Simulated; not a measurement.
# Monolayer Hf3Te2: simulated STM

The task: relax monolayer Hf3Te2 and compute the vacuum tail of its states by energy, as an STM tip samples it.

Computed with an electronic-structure code (DFT PBE+D3(BJ), scalar-relativistic, plane waves, PAW, unless a step's input says otherwise).

### 1 The structure to begin with

Symmetry: P4/mmm, No. 123, tetragonal system. Conventional cell: a = 3.684 Å, b = 3.684 Å, c = 23.082 Å, α = 90.00°, β = 90.00°, γ = 90.00°. Te (site symmetry 4mm) is surrounded by 5 Hf at 2.92 to 3.04 Å. Hf (site symmetry 4mm) is surrounded by 4 Te at 2.92 Å and 4 Hf at 3.13 Å. Around Hf (site symmetry 4/mmm) lie 2 Te at 3.04 Å and 8 Hf at 3.13 Å.

Coordinates:

```xyz
5
Lattice="3.6837 0.0000 0.0000 0.0000 3.6837 0.0000 0.0000 0.0000 23.0824" Properties=species:S:1:pos:R:3 pbc="T T T"
Te    0.0000    0.0000    8.5000
Hf    1.8418    1.8418    9.8116
Hf    0.0000    0.0000   11.5412
Hf    1.8418    1.8418   13.2707
Te    0.0000    0.0000   14.5824
```

Free-standing sheet.

### 2 Relaxing the sheet and its cell in the plane

File input.yaml:

```yaml
crystal:
  lattice:
    - [3.68365206, 0.0, 0.0]
    - [0.0, 3.68365206, 0.0]
    - [0.0, 0.0, 23.0823552751]
  atoms:
    - { symbol: Te, position: [0.0, 0.0, 0.3682466498] }
    - { symbol: Hf, position: [0.5, 0.5, 0.4250709004] }
    - { symbol: Hf, position: [0.0, 0.0, 0.5] }
    - { symbol: Hf, position: [0.5, 0.5, 0.5749290996] }
    - { symbol: Te, position: [0.0, 0.0, 0.6317533502] }
basis:
  ecutwfc: 420.0
  fft_grid_basis: typed
kpoints:
  mp_grid: { grid: [9, 9, 1] }
hamiltonian:
  xc: pbe
  dispersion: d3bj
scf:
  occupations: { method: gaussian, width: 0.05 }
output:
  forces: true
  eigenvalues: true
  stress: true
efield:
  axis: 3
  dipole_correction: true
  ramp_width: 0.04
relax:
  adjacent_minimum: "off"
  f_tol: 0.02
  max_steps: 60
  cell: { fix: [c, alpha, beta], stress_tol: 0.05 }
```

Run with:

```sh
dft run input.yaml --threads 1 --pin off --max-ram 2211MiB --backend cpu --events-out ev --progress --plain --runs-dir out
```

What it wrote:

```text
Warning: RAYON_NUM_THREADS=1 ignored (pool sized by the plan → 1); use --threads N
Engine: dft, x86_64-unknown-linux-gnu
Pseudopotentials: kind: paw
Pseudopotential: Te, paw, valence charge 16, recommended cutoff 420 eV (normal), Te.paw
Pseudopotential: Hf, paw, valence charge 26, recommended cutoff 420 eV (normal), Hf.paw
Functional definition: PBE
  parameter kappa = 0.804
  parameter beta = 0.06672455060314922
  exchange = pbe_x(kappa = kappa, mu = beta*pi^2/3)
  correlation = pbe_c(beta = beta)
Crystal: 5 atoms, lattice volume = 313.211 Å³
Basis set: ecut = 420 eV, 6125 PW (Γ), exchange–correlation on 50×50×320 points (8 copies of the dense FFT grid, shifted against one another)
Bands: 66, of which v1, the nominal top of the filled ones, is band 55 counted from 1 (54 counted from 0)
Symmetry: 8 space group operations
k-points: 15 of 81
Non-local potential: Te, projectors of the file, l = 0: 2, l = 1: 2, l = 2: 2, l = 3: 2
Non-local potential: Hf, projectors of the file, l = 0: 3, l = 1: 2, l = 2: 2, l = 3: 3
PAW form: soft (Blöchl's): semilocal exchange-correlation on the pseudo side does not see the compensation charge
PAW one-centre angular grid: Te, 590 points (default); XC on 64 Gauss nodes
PAW one-centre angular grid: Hf, 590 points (default); XC on 64 Gauss nodes
Initial density: superposition of atomic densities (neutral atoms: chi_scale 0, normalization atom), corrected by the library's trained network
Initial wavefunctions: pseudopotential atomic-orbital guess
Functional: x = pbe(κ = 0.804, μ = 0.2195149727645171), c = pbe(β = 0.06672455060314922)
SCF iter   1: F=—  HF=-61128.752866 eV  |F-HF|=—  |Δ(HF+E_count)|=         —  Δρ=2.96e-3  dr2=9.20e-2  ethr=1.77e-3  p=0.000 e·Å  D=1.45e-13 V/Å  ΔV_dip=-0.00 eV  dr2_dipole=6.42e-9  V_vac-E_F(+/−)=4.19/4.19 eV  ⟨swp⟩=7.5  Hψ=3685  notcnv=0  defer=5
efield: sawtooth ramp at fractional position 0.9800 (placed from the atoms, in the widest stretch of the axis that holds none; the zero of the levels goes with the place), width 0.0400; the density the first Hamiltonian is built on has a dipole p = 0.000 e·Å; the dipole correction subtracts the counter field D = 1.45e-13 V/Å, which shifts the + side's vacuum level by -0.00 eV against the − side's; the planar-averaged density in the ramp window peaks in size at 9.5e-6 e/Å³
preconditioner: auto → LDOS  [insulator: Δε(μ)=0.065 eV  Ē_g=11.846 eV  σ=0.050 eV  W_gap=0.56  n_scr=60 (ndim 8)  ℏωp=17.0 eV  f_vac=0.598  D(μ)=2.22/eV (n_scr^D=8)  ε∞_Penn≈3.1  β→1.0]
SCF iter   2: F=—  HF=-61128.757150 eV  |F-HF|=—  |Δ(HF+E_count)|=   4.28e-3  Δρ=1.91e-3  dr2=1.33e-1  ethr=8.37e-5  p=-0.000 e·Å  D=-4.71e-5 V/Å  ΔV_dip=0.00 eV  dr2_dipole=1.23e-7  V_vac-E_F(+/−)=3.67/3.67 eV  ⟨swp⟩=3.1  Hψ=1830  notcnv=0  defer=65
SCF iter   3: F=—  HF=-61128.742598 eV  |F-HF|=—  |Δ(HF+E_count)|=   1.46e-2  Δρ=5.45e-4  dr2=2.98e-3  ethr=8.37e-5  p=-0.000 e·Å  D=-2.75e-6 V/Å  ΔV_dip=0.00 eV  dr2_dipole=3.51e-10  V_vac-E_F(+/−)=3.99/3.99 eV  ⟨swp⟩=2.5  Hψ=1189  notcnv=0  defer=65
SCF iter   4: F=—  HF=-61128.742335 eV  |F-HF|=—  |Δ(HF+E_count)|=   2.63e-4  Δρ=1.88e-4  dr2=2.68e-4  ethr=2.71e-6  p=0.000 e·Å  D=1.23e-7 V/Å  ΔV_dip=-0.00 eV  dr2_dipole=1.25e-10  V_vac-E_F(+/−)=3.93/3.93 eV  ⟨swp⟩=2.5  Hψ=1656  notcnv=0  defer=65
SCF iter   5: F=—  HF=-61128.742265 eV  |F-HF|=—  |Δ(HF+E_count)|=   7.09e-5  Δρ=6.97e-5  dr2=1.32e-5  ethr=2.44e-7  p=-0.000 e·Å  D=-2.49e-7 V/Å  ΔV_dip=0.00 eV  dr2_dipole=1.20e-11  V_vac-E_F(+/−)=3.94/3.94 eV  ⟨swp⟩=2.3  Hψ=1711  notcnv=0  defer=65
SCF iter   6: F=—  HF=-61128.741943 eV  |F-HF|=—  |Δ(HF+E_count)|=   3.22e-4  Δρ=2.19e-5  dr2=1.72e-6  ethr=1.20e-8  p=0.000 e·Å  D=1.42e-7 V/Å  ΔV_dip=-0.00 eV  dr2_dipole=1.51e-12  V_vac-E_F(+/−)=3.94/3.94 eV  ⟨swp⟩=2.5  Hψ=1823  notcnv=0  defer=65
SCF iter   7: F=—  HF=-61128.741943 eV  |F-HF|=—  |Δ(HF+E_count)|=   3.87e-7  Δρ=8.89e-6  dr2=2.81e-7  ethr=1.56e-9  p=0.000 e·Å  D=7.88e-8 V/Å  ΔV_dip=-0.00 eV  dr2_dipole=6.04e-14  V_vac-E_F(+/−)=3.94/3.94 eV  ⟨swp⟩=2.1  Hψ=1762  notcnv=0  defer=65
SCF iter   8: F=-61128.741943 eV  HF=-61128.741943 eV  |F-HF|=8.50e-9  |Δ(HF+E_count)|=   2.94e-8  Δρ=3.55e-6  dr2=5.31e-8  ethr=9.09e-11  p=0.000 e·Å  D=1.60e-8 V/Å  ΔV_dip=-0.00 eV  dr2_dipole=1.83e-14  V_vac-E_F(+/−)=3.94/3.94 eV  ⟨swp⟩=13.3  Hψ=4877  notcnv=0
SCF 1 converged in 8 iterations: F = -61128.741943 eV  dr2 = 5.31e-8
relax step   1: F+E_penalty+E_count = -61128.74194256 eV  Δ(F+E_penalty+E_count) = +0.000e0 eV  max|allowed force component| = 2.755e-1 eV/Å  Δτ_max = 0.0000 Å  P = -0.274 GPa  Ω = 313.211 Å³  fix = [c, alpha, beta]  reactions: c -0.226 GPa  (8 SCF iters, dr2 threshold 1.00e-7 eV, accepted)
[... 21 lines left out ...]
relax step   2: F+E_penalty+E_count = -61128.71345642 eV  Δ(F+E_penalty+E_count) = +2.849e-2 eV  max|allowed force component| = 4.859e-1 eV/Å  Δτ_max = 0.1023 Å  P = +0.761 GPa  Ω = 308.199 Å³  energy of the carried Pulay correction = +4.598e-4 eV  fix = [c, alpha, beta]  (10 SCF iters, dr2 threshold 5.00e-7 eV, rejected (line search))
[... 21 lines left out ...]
relax step   3: F+E_penalty+E_count = -61128.75253270 eV  Δ(F+E_penalty+E_count) = -1.059e-2 eV  max|allowed force component| = 5.595e-2 eV/Å  Δτ_max = 0.0352 Å  P = -0.105 GPa  Ω = 311.999 Å³  energy of the carried Pulay correction = +1.105e-4 eV  fix = [c, alpha, beta]  reactions: c -0.154 GPa  (14 SCF iters, accepted)
[... 15 lines left out ...]
relax step   4: F+E_penalty+E_count = -61128.75294674 eV  Δ(F+E_penalty+E_count) = -4.140e-4 eV  max|allowed force component| = 2.022e-2 eV/Å  Δτ_max = 0.0121 Å  P = +0.042 GPa  Ω = 311.814 Å³  energy of the carried Pulay correction = +1.274e-4 eV  fix = [c, alpha, beta]  reactions: c +0.058 GPa  (8 SCF iters, dr2 threshold 1.96e-7 eV, accepted)
[... 11 lines left out ...]
relax step   5: F+E_penalty+E_count = -61128.75302500 eV  Δ(F+E_penalty+E_count) = -7.826e-5 eV  max|allowed force component| = 3.843e-4 eV/Å  Δτ_max = 0.0037 Å  P = -0.003 GPa  Ω = 311.857 Å³  energy of the carried Pulay correction = +1.235e-4 eV  fix = [c, alpha, beta]  reactions: c -0.009 GPa  (6 SCF iters, dr2 threshold 2.56e-8 eV, accepted)
[... 12 lines left out ...]
relax step   6: F+E_penalty+E_count = -61128.75290095 eV  Δ(F+E_penalty+E_count) = +1.240e-4 eV  max|allowed force component| = 4.193e-4 eV/Å  Δτ_max = 0.0000 Å  P = -0.003 GPa  Ω = 311.857 Å³  fix = [c, alpha, beta]  reactions: c -0.009 GPa  stress off target by 1.60e-4 GPa on what of the cell is left free  SCF on the basis re-selected at this cell (its energy is not comparable with the rows above)  (6 SCF iters)
basis re-selected at this cell: Δ(F+E_penalty+E_count) = +1.240e-4 eV, ΔP = +0.000 GPa vs the last step (what re-selecting the basis moved, of the pressure what is left beyond the Pulay correction that the steps carried, after the strain that the cell walked since its last selection, with what the two solves' SCF thresholds leave and, on support functions, any second-order correction that the steps lacked; it is no measure of the basis error at this ecutwfc). This SCF's stress stands 1.60e-4 GPa from its target on what of the cell is left free (relax.cell.stress_tol is 5.00e-2 GPa) and its largest allowed force component is 4.19e-4 eV/Å (relax.f_tol is 2.00e-2 eV/Å): within both
SCF converged after 6 iterations
Free energy (F): -61128.752901 eV
Harris-Foulkes:  -61128.752901 eV  (|F-HF|=6.55e-11)
Internal energy: -61128.748249 eV  (E = F + TS)
E sigma→0 (E₀):  -61128.750575 eV
Entropy (-TS):   -0.004652 eV (-0.930 meV/atom)
Fermi energy:    3.956066 eV
Dipole field:    D = 0.000000 V/Å  (p = 0.000001 e·Å, saw-weighted, corrected)
Work function:   Φ+ = 3.9534 eV   Φ− = 3.9534 eV
Levels:          The Fermi level and band energies are counted from a zero that moves with the ramp; work functions are not
--- Per-component energies (eV) ---
  E_band       = -1823.699960
  E_kinetic    = 1634.589878
  E_local      = -166795.003145  (includes V_loc(G=0)·N_el)
  E_nonlocal   = -4353.523942
  E_hartree    = 82594.016126
  E_xc         = -1149.712961
  E_vxc        = -1008.413410  (∫ρ·V_xc dr)
  E_paw        = -30106.872150  (= ΣΔE_a)
  E_vpaw       = 3510.616938  (= ΣTr[D̂ρ^β])
  E_aug_tail   = -0.000350  (compensation charges beyond the density's cutoff)
  E_efield     = 0.000000  (sawtooth field / dipole correction)
  E_vefield    = 0.000000  (∫n·V_field dr)
  E_ewald      = 57049.568868
  E_disp       = -1.810573  (pairwise vdW)
  E_smearing   = -0.004652  (= −TS)
  E_closure    = 0.000000  (closes the sum)
  Σ components = -61128.752901   (vs F -61128.752901, Δ=0.00e0)
--- Forces (eV/Å), atoms counted from 1 ---
  atom   1  Te     0.00000000    -0.00000000     0.00012329
  atom   2  Hf     0.00000000    -0.00000000     0.00041925
  atom   3  Hf    -0.00000000     0.00000000    -0.00000011
  atom   4  Hf    -0.00000000     0.00000000    -0.00041922
  atom   5  Te    -0.00000000     0.00000000    -0.00012343
  max |Σ_I F_I| component: 2.29e-7 eV/Å
--- Stress (GPa, compression-positive) ---
       -0.000160       0.000000       0.000000
        0.000000      -0.000160       0.000000
        0.000000       0.000000      -0.009251
  P = ⅓ Tr σ = -0.0032 GPa (-0.032 kbar)
--- Band table (eV; the first three rows and the last of 15) ---
  k-point 0: bands = ["-58.0981", "-58.0918", "-57.5304", "-33.0740", "-33.0732", "-33.0671", "-33.0671", "-33.0646", "-33.0646", "-33.0645", "-33.0645", "-33.0618", "-33.0618", "-26.8324", "-26.7921", "-26.7921", "-26.7805", "-26.7282", "-26.7282", "-26.3268", "-26.0374", "-26.0374", "-8.7082", "-8.5746", "-8.0780", "-8.0780", "-8.0725", "-8.0717", "-8.0717", "-8.0714", "-8.0655", "-8.0621", "-8.0591", "-8.0591", "-8.0581", "-8.0574", "-8.0574", "-8.0358", "-7.5438", "-7.5261", "-7.5261", "-7.5066", "-7.4994", "-7.4750", "-7.4750", "-1.8181", "-0.5374", "0.6913", "1.6932", "2.4907", "2.4907", "2.5300", "2.5300", "3.0012", "5.1244", "5.2370", "5.2370", "5.4863", "6.0993", "6.1244", "6.3033", "6.4500", "6.4500", "6.5618", "7.2680", "7.9228"]
[... 3 lines left out ...]
--- Relaxed structure (5 steps of the walk, 4 accepted, 1 SCFs on fresh bases) ---
  F+E_penalty+E_count = -61128.75290095 eV   max|allowed force component| = 4.193e-4 eV/Å   (the final SCF, on the basis selected at the relaxed cell)
  cell:  # Å, volume = 311.8572 Å³
    - [3.6756811271398933, 0.0, 9.315655089333584e-128]
    - [0.0, 3.6756811271398933, 0.0]
    - [5.8373390561835864e-127, 0.0, 23.0823552751]
  atoms:
    - { symbol: Te, position: [-2.3192485944723702e-34, 0.0, 0.3684299233082726] }
    - { symbol: Hf, position: [0.49999999999999994, 0.49999999999999994, 0.42667036989647206] }
    - { symbol: Hf, position: [-4.280684267360064e-35, 0.0, 0.4999999999607414] }
    - { symbol: Hf, position: [0.49999999999999994, 0.49999999999999994, 0.5733296301061659] }
    - { symbol: Te, position: [1.4712809857853963e-34, 0.0, 0.6315700767283483] }
```

Run time: 1.8 min. Hardware: 1 thread of Intel Xeon 6975P-C (Granite Rapids), shared host; peak memory 0.71 GiB.

The steps of the relaxation:

```csv
step,E - E(step 1) (eV/cell),largest force component (eV/Å)
1,0.0000,0.2755
2,0.0285,0.4859
3,-0.0106,0.0559
4,-0.0110,0.0202
5,-0.0111,0.0004
6,-0.0110,0.0004
```

Step 1 is the start. Step 6 repeats the geometry before it on a plane-wave basis chosen anew for that cell, so its energy need not be comparable with the rows above. Step 2 was tried and not accepted.

|  | before | after | change |
| --- | --- | --- | --- |
| a (Å) | 3.684 | 3.676 | -0.2 % |
| b (Å) | 3.684 | 3.676 | -0.2 % |
| γ (°) | 90.00 | 90.00 | +0.0 % |
| thickness between outer atoms (Å) | 6.082 | 6.074 | -0.1 % |

The cell repeats along c, and a dipole correction in the vacuum removes the field between the copies.

Read from this run: work function 3.95 eV.

### 3 The cell for the images

Clean surface before relaxation. Layers, bottom to top:

| plane | atoms per cell | height over the lowest (Å) |
| --- | --- | --- |
| 1 | Te | 0.00 |
| 2 | Hf | 1.34 |
| 3 | Hf | 3.04 |
| 4 | Hf | 4.73 |
| 5 | Te | 6.07 |

(Continued in part 2 of 3.)
